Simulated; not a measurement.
**C₄H₉Cl₃Ge: one molecule under many settings**

Aim: run C₄H₉Cl₃Ge under a spread of inputs, and see what each costs and gives.

The runs use an electronic-structure code, Gaussian basis; the settings change from run to run.

## (1) The molecule

The structure was relaxed beforehand with PBE0-D4 in a triple-zeta def2 set.

17 atoms, charge 0, spin multiplicity 1.

Atoms are counted from 1 here; the program's logs count them from 0.

Bond lengths: C1–C2 1.523 Å, C1–H9 1.095 Å, C1–H10 1.092 Å, C1–H11 1.092 Å, C2–C3 1.523 Å, C2–C4 1.523 Å, C2–Ge5 1.969 Å, C3–H12 1.092 Å, C3–H13 1.095 Å, C3–H14 1.092 Å, C4–H15 1.095 Å, C4–H16 1.092 Å, C4–H17 1.092 Å, Ge5–Cl6 2.143 Å, Ge5–Cl7 2.143 Å, Ge5–Cl8 2.143 Å. Angles: C2–C1–H9 109.0°, C2–C1–H10 111.9°, C2–C1–H11 111.9°, H9–C1–H10 107.7°, H9–C1–H11 107.7°, H10–C1–H11 108.4°, C1–C2–C3 111.1°, C1–C2–C4 111.1°, C1–C2–Ge5 107.8°, C3–C2–C4 111.1°, C3–C2–Ge5 107.8°, C4–C2–Ge5 107.8°, C2–C3–H12 111.9°, C2–C3–H13 109.0°, C2–C3–H14 111.9°, H12–C3–H13 107.7°, H12–C3–H14 108.4°, H13–C3–H14 107.7° and more.

## (2) B3LYP/cc-pVDZ

Set apart from the defaults: density fitting with def2-universal-jkfit, finite nuclei, relativity set to scalar.

Contents of in.yaml:

```yaml
crystal:
  periodic: [false, false, false]
  atoms:
    - {symbol: C, position_ang: [1.392219, 0.763735, 0.164075]}
    - {symbol: C, position_ang: [0.116830, -0.069491, 0.151978]}
    - {symbol: C, position_ang: [0.421764, -1.534097, -0.135991]}
    - {symbol: C, position_ang: [-0.650299, 0.083803, 1.459274]}
    - {symbol: Ge, position_ang: [-1.028532, 0.604199, -1.300721]}
    - {symbol: Cl, position_ang: [-1.543277, 2.665129, -1.015553]}
    - {symbol: Cl, position_ang: [-0.063038, 0.454298, -3.208355]}
    - {symbol: Cl, position_ang: [-2.865919, -0.490843, -1.436992]}
    - {symbol: H, position_ang: [2.045236, 0.405484, 0.967237]}
    - {symbol: H, position_ang: [1.186822, 1.820641, 0.348890]}
    - {symbol: H, position_ang: [1.943188, 0.679055, -0.775401]}
    - {symbol: H, position_ang: [-0.486150, -2.140766, -0.167463]}
    - {symbol: H, position_ang: [1.059762, -1.929615, 0.661736]}
    - {symbol: H, position_ang: [0.954021, -1.661305, -1.081458]}
    - {symbol: H, position_ang: [-0.029891, -0.285878, 2.282849]}
    - {symbol: H, position_ang: [-1.578306, -0.492559, 1.457227]}
    - {symbol: H, position_ang: [-0.893730, 1.127910, 1.668868]}
basis:
  gaussian: {orbitals: cc-pVDZ, fitting: {mean_field: def2-universal-jkfit}, nuclear_model: gaussian}
hamiltonian: {xc: {name: B3LYP}, pseudopotentials: {relativity: scalar}}
```

Run with:

```sh
$ dft run in.yaml --threads 4 --pin off --events-out ev --progress --plain --max-ram 66560MiB --backend cpu
```

The program printed:

```text
Functional definition: B3LYP
  name "B3LYP"
  cite "Stephens, Devlin, Chabalowski & Frisch, J. Phys. Chem. 98, 11623 (1994) doi:10.1021/j100096a001"
  cite "Becke, Phys. Rev. A 38, 3098 (1988) doi:10.1103/PhysRevA.38.3098"
  cite "Lee, Yang & Parr, Phys. Rev. B 37, 785 (1988) doi:10.1103/PhysRevB.37.785"
  cite "Vosko, Wilk & Nusair, Can. J. Phys. 58, 1200 (1980) doi:10.1139/p80-159"
  parameter a0 = 0.2
  parameter ax = 0.72
  parameter ac = 0.81
  exchange = (1 - a0 - ax)*slater_x + ax*b88_x + a0*exact_x
  correlation = (1 - ac)*vwn_rpa_c + ac*lyp_c
1112 factors; integrals over basis functions are off by at most 2.3e-1 eV
mean field evaluation 1: about -98944.6252 eV, gradient 6.6e1 eV
mean field evaluation 2: about -98934.4204 eV, gradient 9.0e1 eV
mean field evaluation 4: about -98955.5804 eV, gradient 4.9e0 eV
mean field evaluation 8: about -98955.6353 eV, gradient 9.3e-2 eV
mean field -98955.63530141 eV, -3636.5525227881 hartree, gradient 4.2e-5 eV, S^2 0.000000; 0 other end points of the search recorded, 0 dependent functions left out
reference -98955.63560180 eV, -3636.5525338271 hartree; 58, 58 occupied and 124, 124 virtual orbitals, 1112 factors
Total energy: -98955.63560180 eV, -3636.5525338271 hartree
Relativity: scalar
```

It took 4.2 s on 4 threads of AMD EPYC 7R13, shared host; peak memory 0.63 GiB.

## (3) BHLYP/aug-cc-pVDZ

in.yaml: that of step 2 with these lines changed.

```diff
@@ -21,3 +21,4 @@
 basis:
-  gaussian: {orbitals: cc-pVDZ, fitting: {mean_field: def2-universal-jkfit}, nuclear_model: gaussian}
-hamiltonian: {xc: {name: B3LYP}, pseudopotentials: {relativity: scalar}}
+  gaussian: {orbitals: aug-cc-pVDZ}
+hamiltonian: {xc: {name: BHLYP}}
+output: {forces: true}
```

Run with:

```sh
$ dft run in.yaml --threads 4 --pin off --events-out ev --progress --plain --max-ram 66560MiB --backend cuda --devices 0, --max-vram 37GiB
```

The program printed, cut to the lines that bear on the results:

```text
Functional definition: BHLYP
  name "BHLYP"
  cite "Becke, J. Chem. Phys. 98, 1372 (1993) doi:10.1063/1.464304"
  cite "Becke, Phys. Rev. A 38, 3098 (1988) doi:10.1103/PhysRevA.38.3098"
  cite "Lee, Yang & Parr, Phys. Rev. B 37, 785 (1988) doi:10.1103/PhysRevB.37.785"
[...]
2915 factors; integrals over basis functions are off by at most 7.9e-4 eV
[...]
mean field -98382.30114138 eV, -3615.4828810268 hartree, gradient 4.9e-5 eV, S^2 0.000000; 0 other end points of the search recorded, 0 dependent functions left out
[...]
reference -98382.30142292 eV, -3615.4828913732 hartree; 58, 58 occupied and 232, 232 virtual orbitals, 2915 factors
Total energy: -98382.30142292 eV, -3615.4828913732 hartree
Atom 0 at     1.392219     0.763735     0.164075 Å, force     0.152410     0.067829     0.033525 eV/Å
[...]
Atom 7 at    -2.865919    -0.490843    -1.436992 Å, force    -0.260026    -0.128479    -0.045309 eV/Å
Atom 8 at     2.045236     0.405484     0.967237 Å, force    -0.031683     0.029742    -0.051425 eV/Å
Atom 9 at     1.186822     1.820641     0.348890 Å, force     0.023842    -0.068176    -0.007778 eV/Å
Atom 10 at     1.943188     0.679055    -0.775401 Å, force    -0.026579     0.008322     0.067414 eV/Å
Atom 11 at    -0.486150    -2.140766    -0.167463 Å, force     0.065980     0.030615     0.004730 eV/Å
Atom 12 at     1.059762    -1.929615     0.661736 Å, force    -0.038446     0.013588    -0.053629 eV/Å
Atom 13 at     0.954021    -1.661305    -1.081458 Å, force    -0.030489    -0.001335     0.065824 eV/Å
Atom 14 at    -0.029891    -0.285878     2.282849 Å, force    -0.046102     0.024814    -0.042373 eV/Å
Atom 15 at    -1.578306    -0.492559     1.457227 Å, force     0.061209     0.037300     0.011422 eV/Å
Atom 16 at    -0.893730     1.127910     1.668868 Å, force     0.015618    -0.071193    -0.002560 eV/Å
Dipole moment:     0.411064    -0.241852     0.521381 e Å
```

It took 14 s on 1 × H100 (card shared with other runs) with 4 threads of AMD EPYC 7R13, shared host; peak host memory 1 GiB.

Largest force 0.302 eV/Å, dipole 3.39 D.

## (4) HF/def2-TZVPP

This run has atoms shaken by 0.15 Å, high accuracy.

Contents of in.yaml:

```yaml
crystal:
  periodic: [false, false, false]
  atoms:
    - {symbol: C, position_ang: [1.524225, 0.854042, 0.206500]}
    - {symbol: C, position_ang: [0.100242, -0.174693, 0.131409]}
    - {symbol: C, position_ang: [0.230474, -1.399345, 0.110653]}
    - {symbol: C, position_ang: [-0.338156, -0.177088, 1.499572]}
    - {symbol: Ge, position_ang: [-1.106203, 0.561941, -1.117015]}
    - {symbol: Cl, position_ang: [-1.337584, 2.638508, -0.868002]}
    - {symbol: Cl, position_ang: [-0.041878, 0.437366, -3.129049]}
    - {symbol: Cl, position_ang: [-2.893002, -0.510101, -1.522778]}
    - {symbol: H, position_ang: [2.144928, 0.471251, 0.898372]}
    - {symbol: H, position_ang: [1.127401, 1.884240, 0.254968]}
    - {symbol: H, position_ang: [2.121065, 0.384621, -0.878434]}
    - {symbol: H, position_ang: [-0.546106, -2.128826, -0.296014]}
    - {symbol: H, position_ang: [1.191947, -1.966070, 0.629809]}
    - {symbol: H, position_ang: [1.085269, -1.663090, -1.210644]}
    - {symbol: H, position_ang: [-0.242106, -0.274474, 2.382949]}
    - {symbol: H, position_ang: [-1.647437, -0.444104, 1.220040]}
    - {symbol: H, position_ang: [-0.974518, 1.127423, 1.608309]}
basis:
  gaussian: {orbitals: def2-TZVPP}
hamiltonian: {xc: {name: HF}}
accuracy: high
```

Same command.

The program printed:

```text
Functional definition: HF
  name "HF"
  cite "Fock, Z. Phys. 61, 126 (1930) doi:10.1007/BF01340294"
  parent pbe
  exchange = exact_x
  correlation = 0
7366 factors; integrals over basis functions are off by at most 2.3e-7 eV
mean field evaluation 1: about -98236.4698 eV, gradient 4.6e1 eV
mean field evaluation 2: about -98236.9673 eV, gradient 4.6e1 eV
mean field evaluation 4: about -98242.9982 eV, gradient 5.9e0 eV
mean field evaluation 8: about -98243.1482 eV, gradient 5.6e-1 eV
mean field evaluation 16: about -98243.1498 eV, gradient 1.8e-6 eV
mean field -98243.14981512 eV, -3610.3691641070 hartree, gradient 5.6e-8 eV, S^2 0.000000; 0 other end points of the search recorded, 0 dependent functions left out
reference -98243.14981512 eV, -3610.3691641070 hartree; 58, 58 occupied and 366, 366 virtual orbitals, 7366 factors
Total energy: -98243.14981512 eV, -3610.3691641070 hartree
```

It took 20 s on 1 × H100 (card shared with other runs) with 4 threads of AMD EPYC 7R13, shared host; peak host memory 1.7 GiB.

## (5) PBE0-DH/def2-TZVPP

Set apart from the defaults: atoms shaken by 0.08 Å, the search for lower states set to off.

Contents of in.yaml:

```yaml
crystal:
  periodic: [false, false, false]
  atoms:
    - {symbol: C, position_ang: [1.233193, 0.801326, 0.140200]}
    - {symbol: C, position_ang: [0.114039, -0.192750, 0.126061]}
    - {symbol: C, position_ang: [0.542610, -1.388533, -0.267935]}
    - {symbol: C, position_ang: [-0.599654, 0.134469, 1.355918]}
    - {symbol: Ge, position_ang: [-0.989957, 0.766336, -1.316411]}
    - {symbol: Cl, position_ang: [-1.575922, 2.454721, -0.870880]}
    - {symbol: Cl, position_ang: [-0.220528, 0.323966, -3.208509]}
    - {symbol: Cl, position_ang: [-2.847926, -0.450026, -1.477508]}
    - {symbol: H, position_ang: [2.105062, 0.488808, 1.078832]}
    - {symbol: H, position_ang: [1.239005, 1.725878, 0.426803]}
    - {symbol: H, position_ang: [2.095792, 0.549989, -0.817589]}
    - {symbol: H, position_ang: [-0.629651, -2.160186, -0.166871]}
    - {symbol: H, position_ang: [1.036585, -1.997146, 0.551037]}
    - {symbol: H, position_ang: [0.855328, -1.641574, -1.121292]}
    - {symbol: H, position_ang: [-0.059660, -0.230160, 2.362653]}
    - {symbol: H, position_ang: [-1.596114, -0.506466, 1.481071]}
    - {symbol: H, position_ang: [-0.956805, 1.019622, 1.698664]}
basis:
  gaussian: {orbitals: def2-TZVPP}
hamiltonian: {xc: {name: PBE0-DH}}
scf: {lower_state_search: off}
output: {forces: true}
```

The command is unchanged.

The program printed, cut to the lines that bear on the results:

```text
Functional definition: PBE0-DH
  name "PBE0-DH"
  cite "Brémond & Adamo, J. Chem. Phys. 135, 024106 (2011) doi:10.1063/1.3604569"
  cite "Perdew, Burke & Ernzerhof, Phys. Rev. Lett. 77, 3865 (1996) doi:10.1103/PhysRevLett.77.3865"
[...]
2509 factors; integrals over basis functions are off by at most 1.0e-3 eV
[...]
mean field -98346.92478062 eV, -3614.1828237480 hartree, gradient 2.5e-6 eV, S^2 0.000000; 0 other end points of the search recorded, 0 dependent functions left out
28 core orbitals not correlated: weight in the atoms' cores, before any rotation towards them, 1.000 or more for the frozen orbitals, at most 0.000 for the correlated occupied ones
reference -98346.92480679 eV, -3614.1828247096 hartree; 30, 30 occupied and 366, 366 virtual orbitals, 2509 factors
second order -51.93623163 eV of doubles, -0.00000000 eV of singles
[...]
Atom 8 at     2.105062     0.488808     1.078832 Å, force    -2.506245     0.190428    -2.311670 eV/Å
Atom 9 at     1.239005     1.725878     0.426803 Å, force    -1.175793     5.808125     0.766789 eV/Å
Atom 10 at     2.095792     0.549989    -0.817589 Å, force    -2.905010     1.330029     2.573081 eV/Å
Atom 11 at    -0.629651    -2.160186    -0.166871 Å, force     3.288282     2.002287    -0.656942 eV/Å
Atom 12 at     1.036585    -1.997146     0.551037 Å, force     0.145728     1.008821    -0.889381 eV/Å
Atom 13 at     0.855328    -1.641574    -1.121292 Å, force     2.753866    -1.112774    -6.775422 eV/Å
Atom 14 at    -0.059660    -0.230160     2.362653 Å, force    -0.467801     0.484475    -2.340319 eV/Å
Atom 15 at    -1.596114    -0.506466     1.481071 Å, force     1.896040     0.949161    -0.583189 eV/Å
Atom 16 at    -0.956805     1.019622     1.698664 Å, force    -0.368288     3.474071    -0.354358 eV/Å
Dipole moment:     0.438902     0.314821     0.451333 e Å
Checks for a lower state left out: starts, cluster_reference, orbital_swaps, neighbouring_geometries, increment
```

Wall time 18 s (1 × H100 (card shared with other runs) with 4 threads of AMD EPYC 7R13, shared host); peak host memory 2.8 GiB.

Largest force 13.043 eV/Å, dipole 3.38 D.

## (6) revPBE/def2-TZVPP

This run has atoms shaken by 0.03 Å, D3(BJ) with three-body dispersion, the search for lower states set to off.

Contents of in.yaml:

```yaml
crystal:
  periodic: [false, false, false]
  atoms:
    - {symbol: C, position_ang: [1.365184, 0.773107, 0.154278]}
    - {symbol: C, position_ang: [0.094690, -0.070799, 0.133687]}
    - {symbol: C, position_ang: [0.406042, -1.528718, -0.111706]}
    - {symbol: C, position_ang: [-0.680522, 0.055864, 1.380887]}
    - {symbol: Ge, position_ang: [-0.974215, 0.626699, -1.278931]}
    - {symbol: Cl, position_ang: [-1.479799, 2.649114, -1.028341]}
    - {symbol: Cl, position_ang: [-0.061513, 0.484414, -3.208507]}
    - {symbol: Cl, position_ang: [-2.859629, -0.487604, -1.497870]}
    - {symbol: H, position_ang: [2.029100, 0.362584, 0.980099]}
    - {symbol: H, position_ang: [1.198234, 1.840668, 0.343629]}
    - {symbol: H, position_ang: [1.923361, 0.697431, -0.795846]}
    - {symbol: H, position_ang: [-0.469055, -2.136616, -0.198482]}
    - {symbol: H, position_ang: [1.100187, -1.933774, 0.649013]}
    - {symbol: H, position_ang: [0.973415, -1.648119, -1.053659]}
    - {symbol: H, position_ang: [-0.016263, -0.275515, 2.293620]}
    - {symbol: H, position_ang: [-1.596907, -0.480340, 1.402111]}
    - {symbol: H, position_ang: [-0.889974, 1.165083, 1.652172]}
basis:
  gaussian: {orbitals: def2-TZVPP}
hamiltonian: {xc: {name: revPBE}, dispersion: d3bjatm}
scf: {lower_state_search: off}
```

Launched as before.

The program printed, cut to the lines that bear on the results:

```text
Functional definition: revPBE
  name "revPBE"
  cite "Zhang & Yang, Phys. Rev. Lett. 80, 890 (1998) doi:10.1103/PhysRevLett.80.890"
  cite "Perdew, Burke & Ernzerhof, Phys. Rev. Lett. 77, 3865 (1996) doi:10.1103/PhysRevLett.77.3865"
[...]
2491 factors; their error is unknown
[...]
mean field -98374.99122777 eV, -3615.2142466565 hartree, gradient 3.9e-6 eV, S^2 0.000000; 0 other end points of the search recorded, 0 dependent functions left out
reference -98374.99129466 eV, -3615.2142491147 hartree; 58, 58 occupied and 366, 366 virtual orbitals, 2491 factors
Total energy: -98376.43189286 eV, -3615.2671901219 hartree
Checks for a lower state left out: stability, starts, cluster_reference, orbital_swaps, neighbouring_geometries, increment
```

Run time: 13 s. Hardware: 1 × H100 (card shared with other runs) with 4 threads of AMD EPYC 7R13, shared host; peak host memory 0.91 GiB.

## (7) B2PLYP/cc-pVDZ

Options: unrestricted orbitals, atoms shaken by 0.03 Å, density fitting with def2-universal-jkfit.

Contents of in.yaml:

```yaml
crystal:
  periodic: [false, false, false]
  atoms:
    - {symbol: C, position_ang: [1.401924, 0.723574, 0.184226]}
    - {symbol: C, position_ang: [0.127169, -0.063198, 0.133573]}
    - {symbol: C, position_ang: [0.365025, -1.490375, -0.156784]}
    - {symbol: C, position_ang: [-0.664355, 0.145167, 1.394181]}
    - {symbol: Ge, position_ang: [-0.994355, 0.625578, -1.305003]}
    - {symbol: Cl, position_ang: [-1.557038, 2.691944, -1.004216]}
    - {symbol: Cl, position_ang: [-0.041023, 0.451586, -3.152529]}
    - {symbol: Cl, position_ang: [-2.842776, -0.463361, -1.474882]}
    - {symbol: H, position_ang: [2.019997, 0.384997, 1.002927]}
    - {symbol: H, position_ang: [1.168384, 1.798117, 0.365212]}
    - {symbol: H, position_ang: [1.961151, 0.692122, -0.719665]}
    - {symbol: H, position_ang: [-0.486798, -2.111443, -0.230956]}
    - {symbol: H, position_ang: [1.048853, -1.905584, 0.642191]}
    - {symbol: H, position_ang: [0.936467, -1.632167, -1.111385]}
    - {symbol: H, position_ang: [-0.013531, -0.206126, 2.286272]}
    - {symbol: H, position_ang: [-1.625375, -0.500531, 1.445854]}
    - {symbol: H, position_ang: [-0.878245, 1.149491, 1.686335]}
basis:
  gaussian: {orbitals: cc-pVDZ, fitting: {mean_field: def2-universal-jkfit}}
magnetization: {spin_polarized: true, initial_magnetization: 0}
hamiltonian: {xc: {name: B2PLYP}}
output: {forces: true}
```

Run with:

```sh
$ dft run in.yaml --threads 4 --pin off --events-out ev --progress --plain --max-ram 66560MiB --backend cpu
```

The program printed, cut to the lines that bear on the results:

```text
Functional definition: B2PLYP
  name "B2PLYP"
  cite "Grimme, J. Chem. Phys. 124, 034108 (2006) doi:10.1063/1.2148954"
  cite "Becke, Phys. Rev. A 38, 3098 (1988) doi:10.1103/PhysRevA.38.3098"
  cite "Lee, Yang & Parr, Phys. Rev. B 37, 785 (1988) doi:10.1103/PhysRevB.37.785"
[...]
1112 factors; integrals over basis functions are off by at most 2.6e-1 eV
[...]
mean field -98346.42111350 eV, -3614.1643143225 hartree, gradient 3.6e-6 eV, S^2 0.000000; 0 other end points of the search recorded, 0 dependent functions left out
28 core orbitals not correlated: weight in the atoms' cores, before any rotation towards them, 1.000 or more for the frozen orbitals, at most 0.000 for the correlated occupied ones
reference -98346.42130593 eV, -3614.1643213943 hartree; 30, 30 occupied and 124, 124 virtual orbitals, 1112 factors
second order -36.56546977 eV of doubles, -0.00000000 eV of singles
[...]
Atom 7 at    -2.842776    -0.463361    -1.474882 Å, force    -0.310420    -0.201958     0.016783 eV/Å
Atom 8 at     2.019997     0.384997     1.002927 Å, force     0.476978    -0.316059     0.572767 eV/Å
Atom 9 at     1.168384     1.798117     0.365212 Å, force     0.198542    -0.329312     0.046935 eV/Å
Atom 10 at     1.961151     0.692122    -0.719665 Å, force     0.761530    -0.249074    -1.161885 eV/Å
Atom 11 at    -0.486798    -2.111443    -0.230956 Å, force    -1.463721    -0.780150     0.102071 eV/Å
Atom 12 at     1.048853    -1.905584     0.642191 Å, force    -0.578202     0.130038    -0.446020 eV/Å
Atom 13 at     0.936467    -1.632167    -1.111385 Å, force    -0.289192     0.161007     0.455962 eV/Å
Atom 14 at    -0.013531    -0.206126     2.286272 Å, force    -0.771097     0.114168    -1.087931 eV/Å
Atom 15 at    -1.625375    -0.500531     1.445854 Å, force     1.304013     1.045770    -0.161115 eV/Å
Atom 16 at    -0.878245     1.149491     1.686335 Å, force    -0.442912     1.253314    -0.268896 eV/Å
Dipole moment:     0.447844    -0.239101     0.454966 e Å
```

Run time: 28 s. Hardware: 4 threads of AMD EPYC 7R13, shared host; peak memory 1.1 GiB.

Largest force 3.721 eV/Å, dipole 3.27 D, ⟨S²⟩ 0.000.

## (8) revPBE/aug-cc-pVTZ

Set apart from the defaults: D3(BJ) with three-body dispersion.

Contents of in.yaml:

```yaml
crystal:
  periodic: [false, false, false]
  atoms:
    - {symbol: C, position_ang: [1.392219, 0.763735, 0.164075]}
    - {symbol: C, position_ang: [0.116830, -0.069491, 0.151978]}
    - {symbol: C, position_ang: [0.421764, -1.534097, -0.135991]}
    - {symbol: C, position_ang: [-0.650299, 0.083803, 1.459274]}
    - {symbol: Ge, position_ang: [-1.028532, 0.604199, -1.300721]}
    - {symbol: Cl, position_ang: [-1.543277, 2.665129, -1.015553]}
    - {symbol: Cl, position_ang: [-0.063038, 0.454298, -3.208355]}
    - {symbol: Cl, position_ang: [-2.865919, -0.490843, -1.436992]}
    - {symbol: H, position_ang: [2.045236, 0.405484, 0.967237]}
    - {symbol: H, position_ang: [1.186822, 1.820641, 0.348890]}
    - {symbol: H, position_ang: [1.943188, 0.679055, -0.775401]}
    - {symbol: H, position_ang: [-0.486150, -2.140766, -0.167463]}
    - {symbol: H, position_ang: [1.059762, -1.929615, 0.661736]}
    - {symbol: H, position_ang: [0.954021, -1.661305, -1.081458]}
    - {symbol: H, position_ang: [-0.029891, -0.285878, 2.282849]}
    - {symbol: H, position_ang: [-1.578306, -0.492559, 1.457227]}
    - {symbol: H, position_ang: [-0.893730, 1.127910, 1.668868]}
basis:
  gaussian: {orbitals: aug-cc-pVTZ}
hamiltonian: {xc: {name: revPBE}, dispersion: d3bjatm}
output: {forces: true}
```

Run with:

```sh
$ dft run in.yaml --threads 4 --pin off --events-out ev --progress --plain --max-ram 66560MiB --backend cuda --devices 0, --max-vram 37GiB
```

The program printed, cut to the lines that bear on the results:

```text
Functional definition: revPBE
  name "revPBE"
  cite "Zhang & Yang, Phys. Rev. Lett. 80, 890 (1998) doi:10.1103/PhysRevLett.80.890"
  cite "Perdew, Burke & Ernzerhof, Phys. Rev. Lett. 77, 3865 (1996) doi:10.1103/PhysRevLett.77.3865"
[...]
2831 factors; their error is unknown
[...]
mean field -98376.89548889 eV, -3615.2842269619 hartree, gradient 3.7e-5 eV, S^2 0.000000; 0 other end points of the search recorded, 0 dependent functions left out
[...]
reference -98376.89559248 eV, -3615.2842307689 hartree; 58, 58 occupied and 542, 542 virtual orbitals, 2831 factors
Total energy: -98378.31944250 eV, -3615.3365562921 hartree
Atom 0 at     1.392219     0.763735     0.164075 Å, force     0.140460     0.132659    -0.039949 eV/Å
Atom 1 at     0.116830    -0.069491     0.151978 Å, force     0.064787    -0.037735     0.082133 eV/Å
[...]
Atom 7 at    -2.865919    -0.490843    -1.436992 Å, force    -0.482696    -0.293953    -0.028856 eV/Å
Atom 8 at     2.045236     0.405484     0.967237 Å, force     0.125739    -0.074891     0.160805 eV/Å
Atom 9 at     1.186822     1.820641     0.348890 Å, force    -0.036463     0.199461     0.033269 eV/Å
Atom 10 at     1.943188     0.679055    -0.775401 Å, force     0.104578    -0.012910    -0.176339 eV/Å
Atom 11 at    -0.486150    -2.140766    -0.167463 Å, force    -0.169412    -0.115843    -0.008155 eV/Å
Atom 12 at     1.059762    -1.929615     0.661736 Å, force     0.126587    -0.073561     0.160715 eV/Å
Atom 13 at     0.954021    -1.661305    -1.081458 Å, force     0.098741    -0.026461    -0.178339 eV/Å
Atom 14 at    -0.029891    -0.285878     2.282849 Å, force     0.127117    -0.074682     0.159795 eV/Å
Atom 15 at    -1.578306    -0.492559     1.457227 Å, force    -0.175952    -0.106348     0.001242 eV/Å
Atom 16 at    -0.893730     1.127910     1.668868 Å, force    -0.048172     0.195406     0.040804 eV/Å
Dipole moment:     0.396219    -0.233109     0.502555 e Å
```

It took 14 s on 1 × H100 (card shared with other runs) with 4 threads of AMD EPYC 7R13, shared host; peak host memory 1.2 GiB.

Largest force 0.566 eV/Å, dipole 3.27 D.

(Continued in part 2 of 2.)
